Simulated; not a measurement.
# BeF+ (triplet): one geometry, many settings at distance F1–Be2 = 2.084 Å

Aim: run BeF+ (triplet) at one geometry under a spread of methods and options, and see what each costs and gives.

Computed with an electronic-structure code, Gaussian basis. Level: the settings change from run to run.

21 further runs of the same task are left out: 12 for a known fault of the program, 8 that didn't finish, 1 set aside as unsound or not needed.

## Step 1: The geometry

The geometry derives from a PBE0/def2-TZVP stationary point (not a proven minimum). One bond is set to the value named and the two fragments are kept rigid.

2 atoms, charge 1, spin multiplicity 3.

Atoms are counted from 1 here; the program's logs count them from 0.

No contacts short enough for the rule that draws bonds.

## Step 2: CCSD/def2-TZVP

Contents of in.yaml:

```yaml
crystal:
  periodic: [false, false, false]
  atoms:
    - {symbol: F, position_ang: [0.000000, 0.000000, 0.000000]}
    - {symbol: Be, position_ang: [0.000000, 0.000000, 2.084000]}
basis:
  gaussian: {orbitals: def2-TZVP}
total_charge: 1
magnetization: {spin_polarized: true, initial_magnetization: 2}
hamiltonian: {xc: {name: PBE}}
correlation: {method: ccsd, electrons: outside_noble_gas}
accuracy: high
```

Started as:

```
dft run in.yaml --threads 1 --pin off --events-out ev --progress --plain --max-ram 2393MiB
```

What it wrote, shortened:

```text
Functional definition: PBE
  name "PBE"
  cite "Perdew, Burke & Ernzerhof, Phys. Rev. Lett. 77, 3865 (1996) doi:10.1103/PhysRevLett.77.3865"
  parent pbe
[...]
698 factors; integrals over basis functions are off by at most 3.7e-9 eV
[...]
mean field -3101.67275594 eV, -113.9843713914 hartree, gradient 2.9e-8 eV, S^2 2.001398; 9 other end points of the search recorded, 0 dependent functions left out
2 core orbitals not correlated: weight in the atoms' cores, before any rotation towards them, 1.000 or more for the frozen orbitals, at most 0.000 for the correlated occupied ones
reference -3093.39792978 eV, -113.6802771389 hartree; 5, 3 occupied and 43, 45 virtual orbitals, 698 factors
second order -5.71102353 eV of doubles, -0.27221364 eV of singles
cycle   1  -6.01359789 eV  change   -3.8e-2 eV  update   4.2e-2
[...]
cycle  23  -6.13604940 eV  change  -9.6e-11 eV  update  7.5e-10
Total energy: -3099.53397918 eV, -113.9057727952 hartree
```

It took 13 s on 1 thread of Intel Xeon at 2.50GHz, shared host.

From the report: ⟨S²⟩ of the determinant 2.001 (pure triplet: 2.00); correlation -6.1360 eV; T1 0.020; largest double amplitude 0.03. The orbitals are Kohn-Sham ones, so correlation energy and T1 don't compare with those on Hartree-Fock orbitals.

## Step 3: CCSD on ROHF/cc-pVTZ

Contents of in.yaml:

```yaml
crystal:
  periodic: [false, false, false]
  atoms:
    - {symbol: F, position_ang: [0.000000, 0.000000, 0.000000]}
    - {symbol: Be, position_ang: [0.000000, 0.000000, 2.084000]}
basis:
  gaussian: {orbitals: cc-pVTZ, point_charges: [{charge: -1.00, position_ang: [4.930, 0.407, -0.183]}]}
total_charge: 1
magnetization: {spin_polarized: false, initial_magnetization: 2}
correlation: {method: ccsd, electrons: outside_noble_gas}
```

The command is unchanged.

What it wrote, shortened:

```text
Functional definition: HF
  name "HF"
  cite "Fock, Z. Phys. 61, 126 (1930) doi:10.1007/BF01340294"
  parent pbe
[...]
367 factors; integrals over basis functions are off by at most 1.4e-3 eV
[...]
mean field -3096.29283192 eV, -113.7866628303 hartree, gradient 1.6e-6 eV, S^2 2.000000; 11 other end points of the search recorded, 0 dependent functions left out
[...]
determinant -3096.29283192 eV, -113.7866628303 hartree, with singles and doubles -3102.27866262 eV, -114.0066380514 hartree
determinant -3096.26007005 eV, -113.7854588539 hartree, with singles and doubles -3102.24569325 eV, -114.0054264493 hartree
determinant -3095.53829417 eV, -113.7589340797 hartree, with singles and doubles -3101.48252061 eV, -113.9773803721 hartree
determinant -3096.29283192 eV, -113.7866628303 hartree, with singles and doubles -3102.32021273 eV, -114.0081649895 hartree
determinant -3096.26007005 eV, -113.7854588539 hartree, with singles and doubles -3102.28736257 eV, -114.0069577687 hartree
2 core orbitals not correlated: weight in the atoms' cores, before any rotation towards them, 1.000 or more for the frozen orbitals, at most 0.000 for the correlated occupied ones
reference -3096.29283192 eV, -113.7866628303 hartree; 5, 3 occupied and 53, 55 virtual orbitals, 367 factors
second order -5.62187581 eV of doubles, -0.09700277 eV of singles
cycle   1  -6.02738002 eV  change    7.9e-7 eV  update   2.4e-6
Total energy: -3102.32021194 eV, -114.0081649605 hartree
```

It took 15 s on 1 thread of Intel Xeon at 2.50GHz, shared host.

From the report: correlation -6.0274 eV; T1 0.014; largest double amplitude 0.03.

## Step 4: CISD/x2c-TZVPPall

Contents of in.yaml:

```yaml
crystal:
  periodic: [false, false, false]
  atoms:
    - {symbol: F, position_ang: [0.000000, 0.000000, 0.000000]}
    - {symbol: Be, position_ang: [0.000000, 0.000000, 2.084000]}
basis:
  gaussian: {orbitals: x2c-TZVPPall}
total_charge: 1
magnetization: {spin_polarized: false, initial_magnetization: 2}
correlation: {active_space: {ras: {orbitals: [3, 2, 43], electrons: 8, max_holes: 2, max_particles: 2}, fixed_orbitals: true}}
scf: {lower_state_search: off}
output: {forces: true}
```

The command is unchanged.

What it wrote, shortened:

```text
Functional definition: HF
  name "HF"
  cite "Fock, Z. Phys. 61, 126 (1930) doi:10.1007/BF01340294"
  parent pbe
[...]
362 factors; integrals over basis functions are off by at most 8.7e-4 eV
[...]
mean field -3096.07896516 eV, -113.7788033718 hartree, gradient 3.3e-6 eV, S^2 2.000000; 0 other end points of the search recorded, 0 dependent functions left out
reference -3096.07896516 eV, -113.7788033718 hartree; 7, 5 occupied and 43, 45 virtual orbitals, 362 factors
state -3101.89663932 eV, -113.9925989540 hartree
[...]
Total energy: -3101.89663932 eV, -113.9925989540 hartree
Relativity: scalar
Atom 0 at     0.000000     0.000000     0.000000 Å, force    -0.000000     0.000000     0.172785 eV/Å
Atom 1 at     0.000000     0.000000     2.084000 Å, force     0.000000    -0.000000    -0.172785 eV/Å
Dipole moment:    -0.000000     0.000000     1.014599 e Å
Checks for a lower state left out: starts, cluster_reference, orbital_swaps, neighbouring_geometries, increment
```

Wall time 12 s (1 thread of Intel Xeon at 2.50GHz, shared host).

From the report: 39,602 determinants.

## Step 5: CCSD/6-31G

Contents of in.yaml:

```yaml
crystal:
  periodic: [false, false, false]
  atoms:
    - {symbol: F, position_ang: [0.000000, 0.000000, 0.000000]}
    - {symbol: Be, position_ang: [0.000000, 0.000000, 2.084000]}
basis:
  gaussian: {orbitals: 6-31G}
total_charge: 1
magnetization: {spin_polarized: false, initial_magnetization: 2}
hamiltonian: {xc: {name: PBE}}
correlation: {method: ccsd, electrons: outside_noble_gas}
accuracy: high
scf: {omitted_lower_state_checks: [cluster_reference]}
output: {forces: true}
```

Same command.

What it wrote, shortened:

```text
Functional definition: PBE
  name "PBE"
  cite "Perdew, Burke & Ernzerhof, Phys. Rev. Lett. 77, 3865 (1996) doi:10.1103/PhysRevLett.77.3865"
  parent pbe
[...]
345 factors; integrals over basis functions are off by at most 4.5e-9 eV
[...]
mean field -3100.26585082 eV, -113.9326685821 hartree, gradient 7.5e-9 eV, S^2 2.000000; 9 other end points of the search recorded, 0 dependent functions left out
2 core orbitals not correlated: weight in the atoms' cores, before any rotation towards them, 1.000 or more for the frozen orbitals, at most 0.000 for the correlated occupied ones
reference -3092.09518723 eV, -113.6324022332 hartree; 5, 3 occupied and 11, 13 virtual orbitals, 345 factors
second order -2.43624837 eV of doubles, -0.19590400 eV of singles
cycle   1  -2.61335748 eV  change    1.4e-2 eV  update   4.3e-2
[...]
cycle  24  -2.71371602 eV  change   3.6e-10 eV  update  4.0e-10
[...]
Total energy: -3094.80890325 eV, -113.7321294576 hartree
Atom 0 at     0.000000     0.000000     0.000000 Å, force    -0.000000    -0.000000     0.164799 eV/Å
Atom 1 at     0.000000     0.000000     2.084000 Å, force     0.000000     0.000000    -0.164799 eV/Å
Dipole moment:    -0.000000     0.000000     1.023574 e Å
Checks for a lower state left out: cluster_reference
```

Run time: 8.5 s. Hardware: 1 thread of Intel Xeon at 2.50GHz, shared host.

From the report: correlation -2.7137 eV; T1 0.022; largest double amplitude 0.04. The orbitals are Kohn-Sham ones, so correlation energy and T1 don't compare with those on Hartree-Fock orbitals.

## Step 6: CCSD(T) on ROHF/aug-cc-pVDZ

Contents of in.yaml:

```yaml
crystal:
  periodic: [false, false, false]
  atoms:
    - {symbol: F, position_ang: [0.000000, 0.000000, 0.000000]}
    - {symbol: Be, position_ang: [0.000000, 0.000000, 2.084000]}
basis:
  gaussian: {orbitals: aug-cc-pVDZ, point_charges: [{charge: -0.50, position_ang: [4.237, -0.947, 0.857]}]}
total_charge: 1
magnetization: {spin_polarized: false, initial_magnetization: 2}
correlation: {method: ccsd_t, electrons: outside_noble_gas}
scf: {omitted_lower_state_checks: [cluster_reference]}
output: {forces: true}
```

Launched as before.

What it wrote, shortened:

```text
Functional definition: HF
  name "HF"
  cite "Fock, Z. Phys. 61, 126 (1930) doi:10.1007/BF01340294"
  parent pbe
[...]
419 factors; integrals over basis functions are off by at most 5.6e-4 eV
[...]
mean field -3094.48399928 eV, -113.7201894568 hartree, gradient 8.2e-6 eV, S^2 2.000000; 9 other end points of the search recorded, 0 dependent functions left out
2 core orbitals not correlated: weight in the atoms' cores, before any rotation towards them, 1.000 or more for the frozen orbitals, at most 0.000 for the correlated occupied ones
reference -3094.48399928 eV, -113.7201894568 hartree; 5, 3 occupied and 39, 41 virtual orbitals, 419 factors
second order -4.34665495 eV of doubles, -0.08474278 eV of singles
cycle   1  -4.66260981 eV  change   -2.3e-1 eV  update   4.2e-2
[...]
cycle  26  -4.77373833 eV  change    1.3e-8 eV  update   9.1e-9
perturbative correction -0.07847892 eV, -0.0028840472 hartree
[...]
the multipliers restart with 30 DIIS vectors
Total energy: -3099.33621653 eV, -113.8985051520 hartree
Atom 0 at     0.000000     0.000000     0.000000 Å, force     0.083182    -0.018592     0.300707 eV/Å
Atom 1 at     0.000000     0.000000     2.084000 Å, force     0.282129    -0.063058    -0.365585 eV/Å
Dipole moment:     0.096129    -0.021486     0.966873 e Å
Checks for a lower state left out: cluster_reference
```

Run time: 45 s. Hardware: 1 thread of Intel Xeon at 2.50GHz, shared host.

From the report: correlation -4.8522 eV; T1 0.016; largest double amplitude 0.03.

## Step 7: HF/pcseg-2

Contents of in.yaml:

```yaml
crystal:
  periodic: [false, false, false]
  atoms:
    - {symbol: F, position_ang: [0.000000, 0.000000, 0.000000]}
    - {symbol: Be, position_ang: [0.000000, 0.000000, 2.084000]}
basis:
  gaussian: {orbitals: pcseg-2}
total_charge: 1
magnetization: {spin_polarized: false, initial_magnetization: 2}
hamiltonian: {xc: hf}
accuracy: high
output: {orbitals: {seedname: orbitals}}
```

Same command.

What it wrote:

```text
Functional definition: HF
  name "HF"
  cite "Fock, Z. Phys. 61, 126 (1930) doi:10.1007/BF01340294"
  parent pbe
  exchange = exact_x
  correlation = 0
689 factors; integrals over basis functions are off by at most 3.5e-9 eV
mean field evaluation 1: about -3091.1408 eV, gradient 3.6e1 eV
mean field evaluation 2: about -3091.1417 eV, gradient 3.6e1 eV
mean field evaluation 4: about -3093.4294 eV, gradient 1.6e0 eV
mean field evaluation 8: about -3093.4602 eV, gradient 2.3e-1 eV
mean field evaluation 16: about -3093.4611 eV, gradient 7.3e-8 eV
mean field evaluation 32: about -3093.4611 eV, gradient 8.1e-9 eV
mean field evaluation 64: about -3092.7555 eV, gradient 6.2e-3 eV
mean field -3093.46109768 eV, -113.6825985164 hartree, gradient 7.3e-8 eV, S^2 2.000000; 5 other end points of the search recorded, 0 dependent functions left out
reference -3093.46109768 eV, -113.6825985164 hartree; 7, 5 occupied and 38, 40 virtual orbitals, 689 factors
Total energy: -3093.46109768 eV, -113.6825985164 hartree
```

Wall time 1.8 s (1 thread of Intel Xeon at 2.50GHz, shared host).

## Step 8: HF/def2-SVP

Contents of in.yaml:

```yaml
crystal:
  periodic: [false, false, false]
  atoms:
    - {symbol: F, position_ang: [0.000000, 0.000000, 0.000000]}
    - {symbol: Be, position_ang: [0.000000, 0.000000, 2.084000]}
basis:
  gaussian: {orbitals: def2-SVP}
total_charge: 1
magnetization: {spin_polarized: true, initial_magnetization: 2}
hamiltonian: {xc: hf}
output: {forces: true, orbitals: {seedname: orbitals}}
```

Same command.

What it wrote, shortened:

```text
Functional definition: HF
  name "HF"
  cite "Fock, Z. Phys. 61, 126 (1930) doi:10.1007/BF01340294"
  parent pbe
[...]
254 factors; integrals over basis functions are off by at most 5.4e-4 eV
[...]
mean field -3089.92456531 eV, -113.5526333490 hartree, gradient 1.5e-5 eV, S^2 2.003586; 2 other end points of the search recorded, 0 dependent functions left out
[...]
reference -3089.92456531 eV, -113.5526333490 hartree; 7, 5 occupied and 16, 18 virtual orbitals, 254 factors
Total energy: -3089.92456531 eV, -113.5526333490 hartree
Atom 0 at     0.000000     0.000000     0.000000 Å, force    -0.000000     0.000000     0.063327 eV/Å
Atom 1 at     0.000000     0.000000     2.084000 Å, force     0.000000     0.000000    -0.063327 eV/Å
Dipole moment:     0.000000    -0.000000     1.020448 e Å
```

It took 0.46 s on 1 thread of Intel Xeon at 2.50GHz, shared host.

From the report: ⟨S²⟩ of the determinant 2.004 (pure triplet: 2.00).

## Step 9: CCSD(T) on UHF/cc-pVTZ

Contents of in.yaml:

```yaml
crystal:
  periodic: [false, false, false]
  atoms:
    - {symbol: F, position_ang: [0.000000, 0.000000, 0.000000]}
    - {symbol: Be, position_ang: [0.000000, 0.000000, 2.084000]}
basis:
  gaussian: {orbitals: cc-pVTZ}
total_charge: 1
magnetization: {spin_polarized: true, initial_magnetization: 2}
correlation: {method: ccsd_t, electrons: outside_noble_gas}
accuracy: high
scf: {lower_state_search: light}
```

The command is unchanged.

What it wrote, shortened:

```text
Functional definition: HF
  name "HF"
  cite "Fock, Z. Phys. 61, 126 (1930) doi:10.1007/BF01340294"
  parent pbe
[...]
779 factors; integrals over basis functions are off by at most 3.1e-9 eV
[...]
mean field -3093.66516248 eV, -113.6900977596 hartree, gradient 8.9e-9 eV, S^2 2.004724; 9 other end points of the search recorded, 0 dependent functions left out
determinant -3093.66516248 eV, -113.6900977596 hartree, with singles and doubles -3099.52296431 eV, -113.9053680063 hartree
determinant -3092.94636818 eV, -113.6636825561 hartree, with singles and doubles -3098.77522818 eV, -113.8778892103 hartree
2 core orbitals not correlated: weight in the atoms' cores, before any rotation towards them, 1.000 or more for the frozen orbitals, at most 0.000 for the correlated occupied ones
reference -3093.66516248 eV, -113.6900977596 hartree; 5, 3 occupied and 53, 55 virtual orbitals, 779 factors
second order -5.57722084 eV of doubles, -0.00000000 eV of singles
cycle   1  -5.87205970 eV  change   -9.6e-1 eV  update   1.6e-2
[...]
cycle  23  -5.89630875 eV  change  -7.3e-11 eV  update  3.7e-10
perturbative correction -0.11984678 eV, -0.0044042879 hartree
Total energy: -3099.68131801 eV, -113.9111873974 hartree
```

Run time: 14 s. Hardware: 1 thread of Intel Xeon at 2.50GHz, shared host; peak memory 0.27 GiB.

From the report: ⟨S²⟩ of the determinant 2.005 (pure triplet: 2.00); correlation -6.0162 eV; T1 0.010; largest double amplitude 0.03.

## Step 10: MRCISD+Q(2,9)/6-31G

Contents of in.yaml:

```yaml
crystal:
  periodic: [false, false, false]
  atoms:
    - {symbol: F, position_ang: [0.000000, 0.000000, 0.000000]}
    - {symbol: Be, position_ang: [0.000000, 0.000000, 2.084000]}
basis:
  gaussian: {orbitals: 6-31G}
total_charge: 1
magnetization: {spin_polarized: false, initial_magnetization: 2}
correlation: {method: fic_mrcisd_q, electrons: valence, active_space: {window: {electrons: 2, orbitals: 9}}}
```

Launched as before.

What it wrote, shortened:

```text
Functional definition: HF
  name "HF"
  cite "Fock, Z. Phys. 61, 126 (1930) doi:10.1007/BF01340294"
  parent pbe
[...]
200 factors; integrals over basis functions are off by at most 2.6e-4 eV
[...]
mean field -3092.36039248 eV, -113.6421483464 hartree, gradient 5.4e-6 eV, S^2 2.000000; 8 other end points of the search recorded, 0 dependent functions left out
reference -3092.36039248 eV, -113.6421483464 hartree; 7, 5 occupied and 11, 13 virtual orbitals, 200 factors
state -3092.36777251 eV, -113.6424195575 hartree
contracted CI cycle   1: correlation 0.00000000 eV, 0.0000000000 hartree, residual 1.70e1 eV
contracted CI cycle   2: correlation -2.33724927 eV, -0.0858923265 hartree, residual 2.82e0 eV
contracted CI cycle   3: correlation -2.43859363 eV, -0.0896166631 hartree, residual 8.78e-1 eV
contracted CI cycle   4: correlation -2.45302438 eV, -0.0901469831 hartree, residual 3.35e-1 eV
contracted CI cycle   5: correlation -2.45509139 eV, -0.0902229444 hartree, residual 1.22e-1 eV
contracted CI cycle   6: correlation -2.45532859 eV, -0.0902316613 hartree, residual 4.00e-2 eV
contracted CI cycle   7: correlation -2.45536116 eV, -0.0902328582 hartree, residual 1.72e-2 eV
contracted CI cycle   8: correlation -2.45536853 eV, -0.0902331291 hartree, residual 9.21e-3 eV
contracted CI cycle   9: correlation -2.45537067 eV, -0.0902332078 hartree, residual 4.52e-3 eV
contracted CI cycle  10: correlation -2.45537103 eV, -0.0902332210 hartree, residual 1.65e-3 eV
contracted CI cycle  11: correlation -2.45537107 eV, -0.0902332227 hartree, residual 6.03e-4 eV
state -3092.36777251 eV, -113.6424195575 hartree; corrected -3094.88604835 eV, -113.7349644879 hartree
WARN: 5 active orbitals are nearly empty or full. The corrections depend on them more than the energy does, and are more stable in an active space without them
Total energy: -3094.88604835 eV, -113.7349644879 hartree
```

Wall time 26 s (1 thread of Intel Xeon at 2.50GHz, shared host); peak memory 0.32 GiB.

From the report: 40 determinants; active occupations 1.00, 1.00, 0.00, 0.00, 0.00, 0.00, 0.00, 0.00, 0.00. The report marks this result as in doubt.

## Step 11: All runs side by side

Where basis and cores are those of an earlier UCCSDT(Q)/cc-pVTZ run (-3099.6910 eV), and the state is the same kind, the miss against it is given. † marks a result that the program doubts.

| level | correlated | functions | energy (eV) | from UCCSDT(Q) (meV) | time |
| --- | --- | --- | --- | --- | --- |
| CCSD/def2-TZVP (on PBE orbitals) | outside noble gas | 50 | -3099.5340 |  | 13 s |
| CCSD on ROHF/cc-pVTZ (beside a point charge) | outside noble gas | 60 | -3102.3202 |  | 15 s |
| CISD/x2c-TZVPPall | outside noble gas | 50 | -3101.8966 |  | 12 s |
| CCSD/6-31G (on PBE orbitals) | outside noble gas | 18 | -3094.8089 |  | 8.5 s |
| CCSD(T) on ROHF/aug-cc-pVDZ (beside a point charge) | outside noble gas | 46 | -3099.3362 |  | 45 s |
| HF/pcseg-2 |  | 45 | -3093.4611 |  | 1.8 s |
| HF/def2-SVP |  | 23 | -3089.9246 |  | 0.46 s |
| CCSD(T) on UHF/cc-pVTZ | outside noble gas | 60 | -3099.6813 | 9.7 | 14 s |
| MRCISD+Q(2,9)/6-31G † | valence | 18 | -3094.8860 |  | 26 s |

## Step 12: Outcome

| quantity | value |
| --- | --- |
| runs | 9 |
| quickest | HF/def2-SVP, 0.46 s |
| slowest | CCSD(T) on ROHF/aug-cc-pVDZ (beside a point charge), 45 s |

Total energies in different bases, with other cores or another treatment of relativity can't be set against each other. CCSD(T) on ROHF/aug-cc-pVDZ (beside a point charge) took 97 times as long as HF/def2-SVP; the jobs differ in more than the method.
